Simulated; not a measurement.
**Ionising cobalt step by step, Co¹⁴⁺ to Co²⁶⁺**

How much does each further electron of cobalt cost? Each ion is computed in its NIST ground configuration. Each value is a difference of total energies (Δ-SCF).

The numbers are computed with a radial shooting solver on a logarithmic mesh, Libxc functionals (Dirac Kohn-Sham, PBE, spin-unpolarised, spherical densities, finite nucleus; open shells fill j = l - 1/2 first), except any that are marked as measured or tabulated.

## Step 1: Starting point

- element: cobalt (Z = 27)
- charges: 14 to 26
- first configuration: [Ne] 3s2 3p1
- last configuration: 1s1

## Step 2: Co¹⁴⁺, [Ne] 3s2 3p1

The run's settings:

```text
Z 27
configuration [Ne] 3s2 3p1
relativity Dirac
functional pbe,pbe
spin unpolarised
j_filling energy
nucleus finite rms 3.7875 fm
c 137.035999084
```

## Step 3: Co¹⁵⁺, [Ne] 3s2

Input: that of step 2 with these lines changed.

```diff
@@ -1,3 +1,3 @@
 Z 27
-configuration [Ne] 3s2 3p1
+configuration [Ne] 3s2
 relativity Dirac
```

## Step 4: Co¹⁶⁺, [Ne] 3s1

Input: that of step 3 with these lines changed.

```diff
@@ -1,3 +1,3 @@
 Z 27
-configuration [Ne] 3s2
+configuration [Ne] 3s1 3p0 4s0
 relativity Dirac
```

## Step 5: Co¹⁷⁺, [Ne]

Input: that of step 4 with these lines changed.

```diff
@@ -1,3 +1,3 @@
 Z 27
-configuration [Ne] 3s1 3p0 4s0
+configuration [Ne] 3s0 3p0
 relativity Dirac
```

## Step 6: Co¹⁸⁺, [He] 2s2 2p5

Input: that of step 5 with these lines changed.

```diff
@@ -1,3 +1,3 @@
 Z 27
-configuration [Ne] 3s0 3p0
+configuration [He] 2s2 2p5
 relativity Dirac
```

## Step 7: Co¹⁹⁺, [He] 2s2 2p4

Input: that of step 6 with these lines changed.

```diff
@@ -1,3 +1,3 @@
 Z 27
-configuration [He] 2s2 2p5
+configuration [He] 2s2 2p4
 relativity Dirac
```

## Step 8: Co²⁰⁺, [He] 2s2 2p3

Input: that of step 7 with these lines changed.

```diff
@@ -1,3 +1,3 @@
 Z 27
-configuration [He] 2s2 2p4
+configuration [He] 2s2 2p3 3s0 3p0
 relativity Dirac
```

## Step 9: Co²¹⁺, [He] 2s2 2p2

Input: that of step 8 with these lines changed.

```diff
@@ -1,3 +1,3 @@
 Z 27
-configuration [He] 2s2 2p3 3s0 3p0
+configuration [He] 2s2 2p2
 relativity Dirac
```

## Step 10: Co²²⁺, [He] 2s2 2p1

Input: that of step 9 with these lines changed.

```diff
@@ -1,3 +1,3 @@
 Z 27
-configuration [He] 2s2 2p2
+configuration [He] 2s2 2p1 3s0 3p0
 relativity Dirac
```

## Step 11: Co²³⁺, [He] 2s2

Input: that of step 10 with these lines changed.

```diff
@@ -1,3 +1,3 @@
 Z 27
-configuration [He] 2s2 2p1 3s0 3p0
+configuration [He] 2s2
 relativity Dirac
```

## Step 12: Co²⁴⁺, [He] 2s1

Input: that of step 11 with these lines changed.

```diff
@@ -1,3 +1,3 @@
 Z 27
-configuration [He] 2s2
+configuration [He] 2s1
 relativity Dirac
```

## Step 13: Co²⁵⁺, [He]

Input: that of step 12 with these lines changed.

```diff
@@ -1,3 +1,3 @@
 Z 27
-configuration [He] 2s1
+configuration [He]
 relativity Dirac
```

## Step 14: Co²⁶⁺, 1s1

Input: that of step 13 with these lines changed.

```diff
@@ -1,3 +1,3 @@
 Z 27
-configuration [He]
+configuration 1s1
 relativity Dirac
```

Q: Predict the outcome of this session. Wanted: for each run, species; configuration; Δ-SCF; −ε(HOMO); NIST; error.

As calculated:

| species | configuration | Δ-SCF (eV) | −ε(HOMO) (eV) | NIST (eV) | error (%) |
| --- | --- | --- | --- | --- | --- |
| Co¹⁴⁺ | [Ne] 3s2 3p1 | 443.02 | 425.75 | 441 (semi-emp.) | +0.4 |
| Co¹⁵⁺ | [Ne] 3s2 | 513.21 | 496.28 | 512.0 (semi-emp.) | +0.2 |
| Co¹⁶⁺ | [Ne] 3s1 | 547.24 | 530.14 | 546.59 (semi-emp.) | +0.1 |
| Co¹⁷⁺ | [Ne] | 1399.8 | 1348.9 | 1397.2 (exp.) | +0.2 |
| Co¹⁸⁺ | [He] 2s2 2p5 | 1503.4 | 1451.2 | 1505 (exp.) | -0.1 |
| Co¹⁹⁺ | [He] 2s2 2p4 | 1609.4 | 1556.0 | 1606 (semi-emp.) | +0.2 |
| Co²⁰⁺ | [He] 2s2 2p3 | 1717.7 | 1663.2 | 1724 (semi-emp.) | -0.4 |
| Co²¹⁺ | [He] 2s2 2p2 | 1846.7 | 1790.5 | 1844 (semi-emp.) | +0.1 |
| Co²²⁺ | [He] 2s2 2p1 | 1960.0 | 1903.1 | 1961 (semi-emp.) | -0.0 |
| Co²³⁺ | [He] 2s2 | 2123.6 | 2076.3 | 2119 (semi-emp.) | +0.2 |
| Co²⁴⁺ | [He] 2s1 | 2215.7 | 2170.5 | 2218.9 (theory) | -0.1 |
| Co²⁵⁺ | [He] | 9589.2 | 9384.2 | 9544.2 (theory) | +0.5 |
| Co²⁶⁺ | 1s1 | 9973.9 | 9791.5 | 10012.1 (theory) | -0.4 |

What this shows: Reference values: NIST Atomic Spectra Database (exp. measured, semi-emp. semi-empirical, theory a theoretical value adopted there). Per unit of the charge left behind, the cost jumps most at Co²⁵⁺ ([He]): from 2215.7 to 9589.2 eV. There the highest level belongs to another shell. Against the measured or semi-empirical entries the Δ-SCF values err by +0.1 % on average (signed), at worst +0.4 % (Co¹⁴⁺). Minus the highest eigenvalue gives 96 to 98 % of the Δ-SCF value along the ladder. Spin polarisation and multiplet splitting are left out, so open shells lie too high by an amount that depends on their filling.

**Sources of the measured values.**

NIST Atomic Spectra Database reports: ionisation energy of Co¹⁷⁺ 1397.2 ± 0.5 eV; ionisation energy of Co¹⁸⁺ 1504.5 ± 1.2 eV.

Time and hardware: 13 timed runs behind this took 0.01 to 0.05 s of wall time each (median 0.03 s), on one thread (processor not recorded).
